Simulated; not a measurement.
# GeH2 (singlet): correlated methods under varied settings, part 2 of 2

Gaussian basis; the settings change from run to run.

## Step 7: NEVPT2(4,2)/6-31G

Input file in.yaml:

```yaml
crystal:
  periodic: [false, false, false]
  atoms:
    - {symbol: Ge, position_ang: [0.000000, -0.020660, 0.000000]}
    - {symbol: H, position_ang: [0.000000, 0.744460, -1.349862]}
    - {symbol: H, position_ang: [0.000000, 0.744460, 1.349862]}
basis:
  gaussian: {orbitals: 6-31G}
correlation: {method: sc_nevpt2, electrons: outside_noble_gas, active_space: {window: {electrons: 4, orbitals: 2}}}
```

Launch:

```
> dft run in.yaml --threads 1 --pin off --events-out ev --progress --plain --max-ram 2393MiB
```

The program printed:

```text
Functional definition: HF
  name "HF"
  cite "Fock, Z. Phys. 61, 126 (1930) doi:10.1007/BF01340294"
  parent pbe
  exchange = exact_x
  correlation = 0
314 factors; integrals over basis functions are off by at most 5.9e-4 eV
mean field evaluation 1: about -56493.5075 eV, gradient 6.1e0 eV
mean field evaluation 2: about -56493.5220 eV, gradient 6.2e0 eV
mean field evaluation 4: about -56493.7141 eV, gradient 1.0e0 eV
mean field evaluation 8: about -56493.7171 eV, gradient 7.5e-4 eV
mean field -56493.71713035 eV, -2076.1058117235 hartree, gradient 2.8e-6 eV, S^2 0.000000; 0 other end points of the search recorded, 0 dependent functions left out; unrestricted orbitals would lower it
reference -56493.71713035 eV, -2076.1058117235 hartree; 17, 17 occupied and 16, 16 virtual orbitals, 314 factors
state -56493.71713035 eV, -2076.1058117235 hartree
state -56493.71713035 eV, -2076.1058117235 hartree; corrected -56494.81849183 eV, -2076.1462860114 hartree
WARN: 2 active orbitals are nearly empty or full. The corrections depend on them more than the energy does, and are more stable in an active space without them
Total energy: -56494.81849183 eV, -2076.1462860114 hartree
```

Run time: 0.48 s. Hardware: 1 thread of Arm Neoverse V1, shared host.

From the report: 1 determinant; active occupations 2.00, 2.00. 

## Step 8: BCCD(T) on RHF/cc-pVTZ

Input file in.yaml:

```yaml
crystal:
  periodic: [false, false, false]
  atoms:
    - {symbol: Ge, position_ang: [0.000000, -0.020660, 0.000000]}
    - {symbol: H, position_ang: [0.000000, 0.744460, -1.349862]}
    - {symbol: H, position_ang: [0.000000, 0.744460, 1.349862]}
basis:
  gaussian: {orbitals: cc-pVTZ}
magnetization: {spin_polarized: false}
hamiltonian: {pseudopotentials: {relativity: none}}
correlation: {method: bccd_t, electrons: outside_noble_gas}
output: {forces: true}
```

Same command.

The program printed:

```text
Functional definition: HF
  name "HF"
  cite "Fock, Z. Phys. 61, 126 (1930) doi:10.1007/BF01340294"
  parent pbe
  exchange = exact_x
  correlation = 0
433 factors; integrals over basis functions are off by at most 5.0e-4 eV
mean field evaluation 1: about -56503.9980 eV, gradient 7.6e0 eV
mean field evaluation 2: about -56504.0218 eV, gradient 7.7e0 eV
mean field evaluation 4: about -56504.3512 eV, gradient 1.0e0 eV
mean field evaluation 8: about -56504.3544 eV, gradient 1.7e-3 eV
mean field evaluation 16: about -56504.3503 eV, gradient 1.1e0 eV
mean field -56504.35437060 eV, -2076.4967230926 hartree, gradient 1.7e-6 eV, S^2 0.000000; 0 other end points of the search recorded, 0 dependent functions left out; unrestricted orbitals would lower it
14 core orbitals not correlated: weight in the atoms' cores, before any rotation towards them, 1.000 or more for the frozen orbitals, at most 0.000 for the correlated occupied ones
reference -56504.35437060 eV, -2076.4967230926 hartree; 3, 3 occupied and 54, 54 virtual orbitals, 433 factors
second order -2.79819945 eV of doubles, -0.00000000 eV of singles
cycle   1  -3.27114672 eV  change   -4.7e-1 eV  update   6.1e-2
cycle   2  -3.47723933 eV  change   -2.1e-1 eV  update   2.7e-2
cycle   3  -3.48908043 eV  change   -1.2e-2 eV  update   1.0e-2
cycle   4  -3.49035386 eV  change   -1.3e-3 eV  update   4.4e-3
cycle   5  -3.49053585 eV  change   -1.8e-4 eV  update   1.8e-3
cycle   6  -3.49097301 eV  change   -4.4e-4 eV  update   5.2e-4
cycle   7  -3.49119062 eV  change   -2.2e-4 eV  update   1.5e-4
cycle   8  -3.49117160 eV  change    1.9e-5 eV  update   5.8e-5
cycle   9  -3.49115244 eV  change    1.9e-5 eV  update   2.3e-5
cycle  10  -3.49116378 eV  change   -1.1e-5 eV  update   5.6e-6
cycle  11  -3.49116364 eV  change    1.3e-7 eV  update   1.5e-6
perturbative correction -0.09266071 eV, -0.0034052182 hartree
the calculation of the forces begins
Total energy: -56507.93819495 eV, -2076.6284262083 hartree
Atom 0 at     0.000000    -0.020660     0.000000 Å, force     0.000000    -2.668291    -0.000000 eV/Å
Atom 1 at     0.000000     0.744460    -1.349862 Å, force    -0.000000     1.334146     0.089247 eV/Å
Atom 2 at     0.000000     0.744460     1.349862 Å, force    -0.000000     1.334146    -0.089247 eV/Å
Dipole moment:     0.000000     0.177830     0.000000 e Å
```

It took 2.6 s on 1 thread of Arm Neoverse V1, shared host.

From the report: correlation -3.5838 eV; largest double amplitude 0.11.

## Step 9: CCSDT(Q) on RHF/def2-TZVP

Input file in.yaml:

```yaml
crystal:
  periodic: [false, false, false]
  atoms:
    - {symbol: Ge, position_ang: [0.000000, -0.020660, 0.000000]}
    - {symbol: H, position_ang: [0.000000, 0.744460, -1.349862]}
    - {symbol: H, position_ang: [0.000000, 0.744460, 1.349862]}
basis:
  gaussian: {orbitals: def2-TZVP}
magnetization: {spin_polarized: false}
correlation: {method: ccsdt_q, electrons: outside_noble_gas, diis_vectors: 1}
accuracy: high
scf: {omitted_lower_state_checks: [cluster_reference]}
```

Same command.

The program printed:

```text
Functional definition: HF
  name "HF"
  cite "Fock, Z. Phys. 61, 126 (1930) doi:10.1007/BF01340294"
  parent pbe
  exchange = exact_x
  correlation = 0
these checks for a lower state are left out or cut short: cluster_reference
867 factors; integrals over basis functions are off by at most 4.5e-9 eV
mean field evaluation 1: about -56502.9177 eV, gradient 8.0e0 eV
mean field evaluation 2: about -56502.9375 eV, gradient 8.1e0 eV
mean field evaluation 4: about -56503.2587 eV, gradient 1.7e0 eV
mean field evaluation 8: about -56503.2634 eV, gradient 6.5e-4 eV
mean field evaluation 16: about -56503.2634 eV, gradient 2.6e-8 eV
mean field -56503.26342510 eV, -2076.4566315847 hartree, gradient 2.6e-8 eV, S^2 0.000000; 0 other end points of the search recorded, 0 dependent functions left out; unrestricted orbitals would lower it
14 core orbitals not correlated: weight in the atoms' cores, before any rotation towards them, 1.000 or more for the frozen orbitals, at most 0.000 for the correlated occupied ones
reference -56503.26342510 eV, -2076.4566315847 hartree; 3, 3 occupied and 43, 43 virtual orbitals, 867 factors
second order -2.64715908 eV of doubles, -0.00000000 eV of singles
cycle   1  -3.12862116 eV  change   -4.8e-1 eV  update   6.6e-2
cycle   2  -3.43555304 eV  change   -3.1e-1 eV  update   3.2e-2
cycle   3  -3.45360360 eV  change   -1.8e-2 eV  update   1.2e-2
cycle   4  -3.46435748 eV  change   -1.1e-2 eV  update   7.6e-3
cycle   5  -3.46250694 eV  change    1.9e-3 eV  update   4.4e-3
cycle   6  -3.46349892 eV  change   -9.9e-4 eV  update   2.4e-3
cycle   7  -3.46183932 eV  change    1.7e-3 eV  update   1.3e-3
cycle   8  -3.46186603 eV  change   -2.7e-5 eV  update   6.3e-4
cycle   9  -3.46144725 eV  change    4.2e-4 eV  update   2.9e-4
cycle  10  -3.46145999 eV  change   -1.3e-5 eV  update   1.6e-4
cycle  11  -3.46135745 eV  change    1.0e-4 eV  update   8.5e-5
cycle  12  -3.46136755 eV  change   -1.0e-5 eV  update   4.3e-5
cycle  13  -3.46134808 eV  change    1.9e-5 eV  update   2.3e-5
cycle  14  -3.46135494 eV  change   -6.9e-6 eV  update   1.3e-5
cycle  15  -3.46135252 eV  change    2.4e-6 eV  update   8.4e-6
cycle  16  -3.46135661 eV  change   -4.1e-6 eV  update   5.4e-6
cycle  17  -3.46135699 eV  change   -3.8e-7 eV  update   3.4e-6
cycle  18  -3.46135930 eV  change   -2.3e-6 eV  update   2.2e-6
cycle  19  -3.46135986 eV  change   -5.6e-7 eV  update   1.4e-6
cycle  20  -3.46136086 eV  change   -9.9e-7 eV  update   8.5e-7
cycle  21  -3.46136109 eV  change   -2.3e-7 eV  update   5.1e-7
cycle  22  -3.46136146 eV  change   -3.7e-7 eV  update   3.3e-7
cycle  23  -3.46136151 eV  change   -4.7e-8 eV  update   1.9e-7
cycle  24  -3.46136168 eV  change   -1.8e-7 eV  update   1.3e-7
cycle  25  -3.46136165 eV  change    3.2e-8 eV  update   7.0e-8
cycle  26  -3.46136168 eV  change   -3.4e-8 eV  update   6.6e-8
cycle  27  -3.46136168 eV  change    4.9e-9 eV  update   5.5e-8
cycle  28  -3.46136170 eV  change   -2.2e-8 eV  update   4.2e-8
cycle  29  -3.46136173 eV  change   -3.1e-8 eV  update   1.3e-8
cycle  30  -3.46136174 eV  change   -9.1e-9 eV  update   4.5e-9
cycle  31  -3.46136174 eV  change   -4.6e-9 eV  update   1.7e-9
cycle  32  -3.46136174 eV  change  -7.7e-10 eV  update  5.9e-10
cycle  33  -3.46136175 eV  change  -3.7e-10 eV  update  2.6e-10
perturbative correction -0.00330672 eV, -0.0001215197 hartree
Total energy: -56506.72809356 eV, -2076.5839558024 hartree
Checks for a lower state left out: cluster_reference
```

Wall time 8 s (1 thread of Arm Neoverse V1, shared host).

From the report: correlation -3.4647 eV; T1 0.013; largest double amplitude 0.14.

## Step 10: CASSCF(4,7)/aug-cc-pVDZ

Input file in.yaml:

```yaml
crystal:
  periodic: [false, false, false]
  atoms:
    - {symbol: Ge, position_ang: [0.000000, -0.020660, 0.000000]}
    - {symbol: H, position_ang: [0.000000, 0.744460, -1.349862]}
    - {symbol: H, position_ang: [0.000000, 0.744460, 1.349862]}
basis:
  gaussian: {orbitals: aug-cc-pVDZ, fitting: {mean_field: def2-universal-jkfit}}
correlation: {active_space: {window: {electrons: 4, orbitals: 7}, states: [{multiplicity: 1, weights: [1, 0.5, 1]}, {multiplicity: 3, weights: [1]}]}}
output: {forces: true}
```

Launched as before.

The program printed:

```text
Functional definition: HF
  name "HF"
  cite "Fock, Z. Phys. 61, 126 (1930) doi:10.1007/BF01340294"
  parent pbe
  exchange = exact_x
  correlation = 0
302 factors; integrals over basis functions are off by at most 4.0e-1 eV
mean field evaluation 1: about -56502.0936 eV, gradient 6.8e0 eV
mean field evaluation 2: about -56502.3766 eV, gradient 2.0e0 eV
mean field evaluation 4: about -56502.4119 eV, gradient 1.4e-1 eV
mean field -56502.41225617 eV, -2076.4253517036 hartree, gradient 2.4e-6 eV, S^2 0.000000; 0 other end points of the search recorded, 0 dependent functions left out
reference -56502.41225617 eV, -2076.4253517036 hartree; 17, 17 occupied and 37, 37 virtual orbitals, 302 factors
state -56503.42472682 eV, -2076.4625593138 hartree
state -56501.87466875 eV, -2076.4055957305 hartree
state -56499.66301295 eV, -2076.3243188787 hartree
state -56503.18427454 eV, -2076.4537228555 hartree
the calculation of the forces begins
WARN: the results are in doubt because the forces break the atoms' symmetry
Total energy: -56502.05981391 eV, -2076.4123996895 hartree
Atom 0 at     0.000000    -0.020660     0.000000 Å, force    -0.000000    -0.062656     0.424874 eV/Å
Atom 1 at     0.000000     0.744460    -1.349862 Å, force     0.000000     0.151740    -0.200824 eV/Å
Atom 2 at     0.000000     0.744460     1.349862 Å, force     0.000000    -0.089084    -0.224050 eV/Å
Dipole moment:     0.000000     0.014323    -0.035339 e Å
In doubt: the forces break the atoms' symmetry
```

Wall time 4.2 s (1 thread of Arm Neoverse V1, shared host).

From the report: 441 determinants; active occupations (of the averaged states) 1.95, 1.00, 0.99, 0.03, 0.02, 0.01, 0.01. The program marks this result as in doubt; its last lines say why.

## Step 11: The runs in one table

Where basis and cores are those of an earlier RCCSDT(Q)/aug-cc-pVDZ run (-56505.6150 eV), and the state is the same kind, the miss against it is given. † marks a result that the program doubts.

| level | correlated | functions | energy (eV) | from RCCSDT(Q) (meV) | time |
| --- | --- | --- | --- | --- | --- |
| BCCD on UHF/aug-cc-pVDZ | outside noble gas | 54 | -56505.5205 | 94.5 | 5 s |
| CISD/def2-mTZVP | outside noble gas | 42 | -56505.5836 |  | 1.5 s |
| CISD/cc-pVTZ | outside noble gas | 71 | -56507.6919 |  | 3.1 s |
| HF/6-31G |  | 33 | -56493.7171 |  | 0.24 s |
| CISD/cc-pVTZ-DK (beside a point charge) | valence | 71 | -57100.2294 |  | 14 s |
| NEVPT2(4,2)/6-31G † | outside noble gas | 33 | -56494.8185 |  | 0.48 s |
| BCCD(T) on RHF/cc-pVTZ | outside noble gas | 71 | -56507.9382 |  | 2.6 s |
| CCSDT(Q) on RHF/def2-TZVP | outside noble gas | 60 | -56506.7281 |  | 8 s |
| CASSCF(4,7)/aug-cc-pVDZ (mean of several states) † |  | 54 | -56502.0598 |  | 4.2 s |

## Step 12: Results

The summary covers parts 1 to 2.

```
quantity                                          value
    runs                                              9
quickest                               HF/6-31G, 0.24 s
 slowest  CISD/cc-pVTZ-DK (beside a point charge), 14 s
```

In words: Total energies in different bases, with other cores or another treatment of relativity can't be set against each other. CISD/cc-pVTZ-DK (beside a point charge) took 58 times as long as HF/6-31G; the jobs differ in more than the method.
